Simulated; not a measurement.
# MnAuO2 (R-3m): convergence with wavefunction cutoff

Aim: find how far wavefunction cutoff must go before the results for MnAuO2 settle, at PBEsol. This setting moves, with any that are tied to it; all else stays.

Everything below comes from runs of the program. Logs are shortened: lines on timing, memory, paths and dates and some standing lists are left out, and cuts for length are marked.

## (1) The structure

It takes space group R-3m (No. 166, trigonal). The conventional cell has a = 3.162 Å, b = 3.162 Å, c = 18.463 Å, α = 90.00°, β = 90.00°, γ = 120.00°. Au (site symmetry -3m) is surrounded by 2 O at 2.07 Å. Around Mn (site symmetry -3m) lie 6 O at 2.09 Å. Around O (site symmetry 3m) lie 1 Au at 2.07 Å and 3 Mn at 2.09 Å.

The cell comes from a database or a generator and needn't be the stable form of this composition.

## (2) With wavefunction cutoff 200 eV

File input.yaml:

```yaml
crystal:
  lattice:
    - [1.5810380075, 0.9128127192, 6.1543510072]
    - [-1.5810380075, 0.9128127192, 6.1543510072]
    - [0.0, -1.8256254384, 6.1543510072]
  atoms:
    - { symbol: Au, position: [0.0, 0.0, 0.0] }
    - { symbol: Mn, position: [0.5, 0.5, 0.5], spin: 4.0, spin_axis: [0.0, 0.0, 4.0] }
    - { symbol: O, position: [0.111864, 0.111864, 0.111864] }
    - { symbol: O, position: [0.888136, 0.888136, 0.888136] }
hamiltonian:
  xc: pbesol
  pseudopotentials: { kind: paw_fr }
magnetization:
  noncollinear: true
  spin_orbit: true
kpoints:
  mp_grid: { grid: [8, 8, 8] }
scf:
  occupations: { method: fermi_dirac, width: 0.05 }
output:
  forces: true
  stress: true
  eigenvalues: true
basis:
  ecutwfc: "200 eV"
```

Potentials or basis: built-in PAW.

Launch:

```bash
dft run input.yaml --threads 2 --pin off --max-ram 5632MiB --backend cpu --events-out ev --progress --plain --runs-dir out
```

It took 18 s on 2 threads of Arm Neoverse V2, shared host; peak memory 0.52 GiB.

What came out:

```yaml
Free_energy: -18003.2962 eV
Pressure: -13.7 GPa
Largest_force: 1.221 eV/Å
Band_gap_on_the_k_mesh: none (metal or under the smearing width)
Net_moment: 3.99 μB per cell
Absolute_moment: 4.06 μB per cell
```

## (3) With wavefunction cutoff 250 eV

input.yaml, as its differences from that of step 2:

```diff
@@ -25,2 +25,2 @@
 basis:
-  ecutwfc: "200 eV"
+  ecutwfc: "250 eV"
```

Potentials or basis: built-in PAW.

Launch:

```bash
dft run input.yaml --threads 2 --pin off --max-ram 5632MiB --backend cpu --events-out ev --progress --plain --runs-dir out
```

It took 38 s on 2 threads of Arm Neoverse V2, shared host; peak memory 0.57 GiB.

What came out:

```
Free energy            : -18026.8486 eV
Pressure               : -16.5 GPa
Largest force          : 0.337 eV/Å
Band gap on the k mesh : none (metal or under the smearing width)
Net moment             : 4.00 μB per cell
Absolute moment        : 4.14 μB per cell
```

## (4) With wavefunction cutoff 300 eV

input.yaml, as its differences from that of step 3:

```diff
@@ -25,2 +25,2 @@
 basis:
-  ecutwfc: "250 eV"
+  ecutwfc: "300 eV"
```

Launch:

```bash
dft run input.yaml --threads 2 --pin off --max-ram 5632MiB --backend cpu --events-out ev --progress --plain --runs-dir out
```

Run time: 47 s. Hardware: 2 threads of Arm Neoverse V2, shared host; peak memory 0.61 GiB.

What came out:

| Quantity | Value |
| --- | --- |
| Free energy | -18031.9936 eV |
| Pressure | -12.0 GPa |
| Largest force | 0.373 eV/Å |
| Band gap on the k mesh | none (metal or under the smearing width) |
| Net moment | 4.00 μB per cell |
| Absolute moment | 4.10 μB per cell |

## (5) With wavefunction cutoff 350 eV

input.yaml, as its differences from that of step 4:

```diff
@@ -25,2 +25,2 @@
 basis:
-  ecutwfc: "300 eV"
+  ecutwfc: "350 eV"
```

Launch:

```bash
dft run input.yaml --threads 2 --pin off --max-ram 5632MiB --backend cpu --events-out ev --progress --plain --runs-dir out
```

Run time: 62 s. Hardware: 2 threads of Arm Neoverse V2, shared host; peak memory 0.65 GiB.

Results:

```
Free energy            : -18033.0241 eV
Pressure               : -12.3 GPa
Largest force          : 0.419 eV/Å
Band gap on the k mesh : none (metal or under the smearing width)
Net moment             : 4.00 μB per cell
Absolute moment        : 4.10 μB per cell
```

## (6) With wavefunction cutoff 400 eV

input.yaml, as its differences from that of step 5:

```diff
@@ -25,2 +25,2 @@
 basis:
-  ecutwfc: "350 eV"
+  ecutwfc: "400 eV"
```

Potentials or basis: built-in PAW.

Launch:

```bash
dft run input.yaml --threads 2 --pin off --max-ram 5632MiB --backend cpu --events-out ev --progress --plain --runs-dir out
```

It took 62 s on 2 threads of Arm Neoverse V2, shared host; peak memory 0.71 GiB.

Results (log left out):

| Quantity | Value |
| --- | --- |
| Free energy | -18033.2036 eV |
| Pressure | -12.4 GPa |
| Largest force | 0.428 eV/Å |
| Band gap on the k mesh | none (metal or under the smearing width) |
| Net moment | 4.00 μB per cell |
| Absolute moment | 4.10 μB per cell |

## (7) With wavefunction cutoff 450 eV

input.yaml, as its differences from that of step 6:

```diff
@@ -25,2 +25,2 @@
 basis:
-  ecutwfc: "400 eV"
+  ecutwfc: "450 eV"
```

Launch:

```bash
dft run input.yaml --threads 2 --pin off --max-ram 5632MiB --backend cpu --events-out ev --progress --plain --runs-dir out
```

Wall time 70 s (2 threads of Arm Neoverse V2, shared host); peak memory 0.76 GiB.

It converged, with:

```yaml
Free_energy: -18033.2323 eV
Pressure: -12.4 GPa
Largest_force: 0.428 eV/Å
Band_gap_on_the_k_mesh: none (metal or under the smearing width)
Net_moment: 4.00 μB per cell
Absolute_moment: 4.10 μB per cell
```

## (8) With wavefunction cutoff 500 eV

input.yaml, as its differences from that of step 7:

```diff
@@ -25,2 +25,2 @@
 basis:
-  ecutwfc: "450 eV"
+  ecutwfc: "500 eV"
```

Launch:

```bash
dft run input.yaml --threads 2 --pin off --max-ram 5632MiB --backend cpu --events-out ev --progress --plain --runs-dir out
```

Wall time 82 s (2 threads of Arm Neoverse V2, shared host); peak memory 0.81 GiB.

It converged, with:

| Property | Result |
| --- | --- |
| Free energy | -18033.2362 eV |
| Pressure | -12.4 GPa |
| Largest force | 0.428 eV/Å |
| Band gap on the k mesh | none (metal or under the smearing width) |
| Net moment | 4.00 μB per cell |
| Absolute moment | 4.10 μB per cell |

## (9) With wavefunction cutoff 600 eV

input.yaml, as its differences from that of step 8:

```diff
@@ -25,2 +25,2 @@
 basis:
-  ecutwfc: "500 eV"
+  ecutwfc: "600 eV"
```

Potentials or basis: built-in PAW.

Launch:

```bash
dft run input.yaml --threads 2 --pin off --max-ram 5632MiB --backend cpu --events-out ev --progress --plain --runs-dir out
```

Run time: 99 s. Hardware: 2 threads of Arm Neoverse V2, shared host; peak memory 0.95 GiB.

It converged, with:

- Free energy: -18033.2384 eV
- Pressure: -12.4 GPa
- Largest force: 0.428 eV/Å
- Band gap on the k mesh: none (metal or under the smearing width)
- Net moment: 4.00 μB per cell
- Absolute moment: 4.10 μB per cell

## (10) With wavefunction cutoff 800 eV

input.yaml, as its differences from that of step 9:

```diff
@@ -25,2 +25,2 @@
 basis:
-  ecutwfc: "600 eV"
+  ecutwfc: "800 eV"
```

Potentials or basis: built-in PAW.

Launch:

```bash
dft run input.yaml --threads 2 --pin off --max-ram 5632MiB --backend cpu --events-out ev --progress --plain --runs-dir out
```

The program printed:

```text
Warning: output.stress: scf.convergence.dr2_threshold = 1e-7 eV (the SCF's general default) is looser than the 4e-10 eV advised for a printed stress (1e-10 eV for each atom of the cell: 4). What an SCF threshold leaves in a stress goes as its square root, and in the free energy as the threshold itself, and one threshold admits the most on a small cell: of the crystals measured, under no hybrid functional and no lock of the moments, on runs that ended without the residual-converged pass, on stresses that held no estimate of that error, the worst erred by over 100 MPa in a component at 1e-7 eV an atom and by under 5 at 1e-10. Set scf.convergence.dr2_threshold to 4e-10 eV or tighter. The threshold is an SCF's pass mark: one that does not reach it within its budget of iterations ends unconverged, or closes short of it on a stop that the run arms, and scf.convergence.dr2_threshold's page says what that costs each kind of run
Warning: RAYON_NUM_THREADS=2 ignored (pool sized by the plan → 2); use --threads N
basis.fft_grid_basis auto: the FFT boxes are laid along the combinations [[1, 0, -1], [0, 1, -1], [0, 0, 1]] of the cell's own vectors, 3.162, 3.162 and 6.419 Å long. The dense box has 30×30×60 points. Along the cell's own vectors, as sized, it would have 60×60×60, 4.00 times as many. Of the 6 symmetry operations that the crystal satisfies within crystal.symmetry.tolerance (time reversal apart; of a slab, those that keep its plane) the dense box along the cell's own vectors carries 6, and the one as laid loses 4 of those. basis.fft_grid_basis: typed keeps the cell's own vectors: state it where this run's energies or levels are differenced outside the engine with another run's, or held beside a run that keeps those vectors.
Engine: dft, aarch64-unknown-linux-gnu
Pseudopotentials: kind: paw_fr
Pseudopotential: Au, paw_fr, valence charge 19, recommended cutoff 420 eV (normal), Au.paw#standard-fr
Pseudopotential: Mn, paw_fr, valence charge 15, recommended cutoff 420 eV (normal), Mn.paw#standard-fr
Pseudopotential: O, paw_fr, valence charge 6, recommended cutoff 420 eV (normal), O.paw#standard-fr
Functional definition: PBEsol
  exchange = pbesol_x
  correlation = pbesol_c
Crystal: 4 atoms, lattice volume = 53.291 Å³
Basis set: ecut = 800 eV, 2777 PW (Γ), FFT grids on a1−a3, a2−a3, a3, exchange–correlation on 60×60×120 points (8 copies of the dense FFT grid, shifted against one another)
Bands: 56, of which v1, the nominal top of the filled ones, is band 46 counted from 1 (45 counted from 0)
Symmetry: 6 space group operations + 6 with time reversal
Magnetic group: BNS 166.101 (UNI 1331), of the structure as read, at distance tolerance 3.8e-5 Å
k-points: 65 of 512 (time reversal used)
Projection manifold: j_resolved (fully-relativistic pseudo-atomic orbitals)
Non-local potential: Au, projectors of the file, l = 0: 3, l = 1: 4, l = 2: 4, l = 3: 2
Non-local potential: Mn, projectors of the file, l = 0: 3, l = 1: 4, l = 2: 6, l = 3: 2
Non-local potential: O, projectors of the file, l = 0: 2, l = 1: 4, l = 2: 2
PAW form: soft (Blöchl's): semilocal exchange-correlation on the pseudo side does not see the compensation charge
PAW frozen core: Au, regenerated for the run's functional, and the local potential with it (the file was generated under x = pbe(κ = 0.804, μ = 0.2195149727645171), c = pbe(β = 0.06672455060314922))
PAW frozen core: Mn, regenerated for the run's functional, and the local potential with it (the file was generated under x = pbe(κ = 0.804, μ = 0.2195149727645171), c = pbe(β = 0.06672455060314922))
PAW frozen core: O, regenerated for the run's functional, and the local potential with it (the file was generated under x = pbe(κ = 0.804, μ = 0.2195149727645171), c = pbe(β = 0.06672455060314922))
PAW one-centre angular grid: Au, 590 points (default); XC on 64 Gauss nodes
PAW one-centre angular grid: Mn, 590 points (default); XC on 64 Gauss nodes
PAW one-centre angular grid: O, 110 points (default); XC on 64 Gauss nodes
Initial density: superposition of atomic densities (chi_scale 0.1, normalization cell, long waves kept (reshape's long-wave potential 0.55 eV rms))
Starting moments: Σ|m| = 4 μB on 1 of 4 sites
Initial wavefunctions: pseudopotential atomic-orbital guess
Functional: x = pbesol(κ = 0.804, μ = 0.12345679012345678), c = pbesol(β = 0.046)
[... 23 lines left out ...]
SCF 1 converged in 18 iterations: F = -18033.240076 eV  dr2 = 5.24e-8
SCF converged after 18 iterations
Magnetization: |M| = 4.0001 μB,  M = (+0.0000, +0.0000, +4.0001) μB
Absolute magnetization: 4.1001 μB (∫|m|, with the PAW one-centre terms)
  site 0: m = (-0.0000, +0.0000, -0.0131) μB, |m| = 0.0131 μB  (R = 0.85 Å)
  site 1: m = (+0.0000, +0.0000, +3.4759) μB, |m| = 3.4759 μB  (R = 0.86 Å)
  site 2: m = (+0.0000, +0.0000, +0.0100) μB, |m| = 0.0100 μB  (R = 0.85 Å)
  site 3: m = (+0.0000, +0.0000, +0.0100) μB, |m| = 0.0100 μB  (R = 0.85 Å)
Free energy (F): -18033.240076 eV
Harris-Foulkes:  -18033.240076 eV  (|F-HF|=1.22e-8)
Internal energy: -18033.224327 eV  (E = F + TS)
E sigma→0 (E₀):  -18033.232202 eV
Entropy (-TS):   -0.015749 eV (-3.937 meV/atom)
Fermi energy:    12.056506 eV
--- Per-component energies (eV) ---
  E_band       = -632.538092
  E_kinetic    = 1244.191802
  E_local      = -4947.010110  (includes V_loc(G=0)·N_el)
  E_nonlocal   = 409.928029
  E_hartree    = 1993.833006
  E_xc         = -479.843316
  E_vxc        = -599.619872  (∫ρ·V_xc dr)
  E_paw        = -11169.233094  (= ΣΔE_a)
  E_vpaw       = -727.691124  (= ΣTr[D̂ρ^β])
  E_aug_tail   = 0.000259  (compensation charges beyond the density's cutoff)
  E_ewald      = -5085.646911
  E_core_change = 0.556008  (= ΣΔE_core)
  E_smearing   = -0.015749  (= −TS)
  E_closure    = -0.000000  (closes the sum)
  Σ components = -18033.240076   (vs F -18033.240076, Δ=0.00e0)
--- Forces (eV/Å), atoms counted from 1 ---
  atom   1  Au     0.00000000     0.00000000    -0.00000000
  atom   2  Mn     0.00000000     0.00000000    -0.00000000
  atom   3  O      0.00000000     0.00000000     0.42812413
  atom   4  O      0.00000000     0.00000000    -0.42812413
  max |Σ_I F_I| component: 5.55e-17 eV/Å
--- Stress (GPa, compression-positive) ---
      -12.130738       0.000000      -0.000000
        0.000000     -12.130738      -0.000000
       -0.000000      -0.000000     -13.082753
  P = ⅓ Tr σ = -12.4481 GPa (-124.481 kbar)
--- Band table (eV; the first three rows and the last of 65) ---
  k-point 0: bands = ["-92.9443", "-92.9345", "-69.7645", "-65.5456", "-56.7004", "-56.6994", "-40.2518", "-40.2448", "-39.9215", "-39.9112", "-39.0830", "-38.7295", "-38.1537", "-34.7895", "-34.3674", "-34.0434", "-7.7987", "-7.6933", "-6.4419", "-6.3916", "3.6718", "4.0211", "5.8908", "5.9625", "6.0864", "6.2381", "6.7739", "6.7815", "7.6537", "7.7281", "8.0755", "8.1769", "8.7576", "9.0139", "9.0155", "9.0405", "9.0573", "9.0614", "9.0836", "9.0973", "9.1213", "9.2308", "9.5260", "9.6212", "9.9084", "12.5812", "12.7979", "12.8059", "12.9677", "12.9853", "13.2344", "14.0782", "15.0773", "15.0938", "16.5327", "16.8939"]
  k-point 1: bands = ["-92.9440", "-92.9342", "-69.7639", "-65.5448", "-56.7016", "-56.7006", "-40.2533", "-40.2463", "-39.9283", "-39.9181", "-39.0871", "-38.7286", "-38.1583", "-34.7948", "-34.3660", "-34.0493", "-7.6884", "-7.5872", "-6.4528", "-6.3994", "3.8235", "4.1559", "5.7251", "6.0198", "6.2616", "6.4718", "6.5059", "6.8369", "7.6524", "7.7061", "8.0922", "8.2998", "8.4059", "8.4251", "8.5653", "8.7942", "8.8361", "9.1493", "9.1721", "9.2297", "9.3033", "9.4545", "9.6220", "9.8374", "9.8968", "12.4224", "12.6442", "12.7923", "13.0004", "13.1345", "13.5365", "14.2173", "14.8111", "15.0040", "17.1386", "17.5593"]
  k-point 2: bands = ["-92.9434", "-92.9336", "-69.7624", "-65.5430", "-56.7044", "-56.7035", "-40.2572", "-40.2501", "-39.9446", "-39.9344", "-39.0972", "-38.7263", "-38.1693", "-34.8076", "-34.3627", "-34.0632", "-7.4036", "-7.3136", "-6.4883", "-6.4275", "4.1918", "4.4699", "5.4091", "5.9177", "6.2387", "6.5712", "6.8182", "6.8878", "7.3121", "7.3435", "7.7498", "7.8617", "7.9042", "8.3280", "8.5579", "8.5931", "8.9698", "9.2669", "9.3767", "9.3993", "9.5754", "9.6304", "9.7772", "9.9850", "10.1810", "11.8879", "12.4254", "12.9792", "13.0861", "13.4238", "13.9890", "14.2733", "14.6309", "14.8563", "18.4135", "18.8812"]
  k-point 64: bands = ["-92.9443", "-92.9345", "-69.7645", "-65.5456", "-56.7004", "-56.6994", "-40.2518", "-40.2447", "-39.9215", "-39.9112", "-39.0830", "-38.7296", "-38.1537", "-34.7895", "-34.3674", "-34.0434", "-7.5957", "-7.4860", "-6.7298", "-6.6793", "5.1556", "5.6835", "5.7397", "5.7639", "6.1290", "6.1370", "6.1383", "6.1671", "7.1370", "7.1509", "7.4807", "7.4830", "7.8084", "7.8125", "8.3339", "8.3454", "9.0875", "9.0954", "9.0990", "9.1007", "9.9872", "10.2260", "10.2370", "10.6885", "10.6962", "12.4205", "12.4325", "12.9537", "12.9608", "13.4872", "14.8753", "14.8915", "14.9072", "14.9333", "15.0871", "15.7241"]
```

It took 2.5 min on 2 threads of Arm Neoverse V2, shared host; peak memory 1.2 GiB.

What came out:

- Free energy: -18033.2401 eV
- Pressure: -12.4 GPa
- Largest force: 0.428 eV/Å
- Band gap on the k mesh: none (metal or under the smearing width)
- Net moment: 4.00 μB per cell
- Absolute moment: 4.10 μB per cell

## (11) Result

```tsv
wavefunction cutoff	energy less the tightest run, at zero smearing (meV/atom)	pressure (GPa)	largest force (eV/Å)	absolute moment (μB)	SCF cycles	CPU time (s)	peak memory (GiB)
200 eV	7486.37	-13.71	1.221	4.06	18	36	0.52
250 eV	1597.80	-16.48	0.337	4.14	19	75	0.57
300 eV	311.64	-12.04	0.373	4.10	19	93	0.61
350 eV	53.99	-12.34	0.419	4.10	21	120	0.65
400 eV	9.12	-12.45	0.428	4.10	18	120	0.71
450 eV	1.94	-12.44	0.428	4.10	18	140	0.76
500 eV	0.96	-12.44	0.428	4.10	18	160	0.81
600 eV	0.42	-12.45	0.428	4.10	18	200	0.95
800 eV	0.00	-12.45	0.428	4.10	18	290	1.2
```

Against the tightest run, the energy stays within 1 meV/atom from 500 eV on; the pressure stays within 0.1 GPa from 400 eV on; the largest force stays within 0.005 eV/Å from 400 eV on; the absolute moment stays within 0.02 μB from 300 eV on. The tightest run that finished is the yardstick and may itself not be fully converged.

Caveats: a cell with one magnetic atom can't hold antiferromagnetic order, which such compounds often take; semilocal functionals often make such compounds metallic where correlation or magnetic order opens a gap, which also shifts bond lengths; the PAW data sets come from PBE, with cores solved anew for the run's functional, which leaves a small shift of forces and pressure; the thresholds are loose for stress.
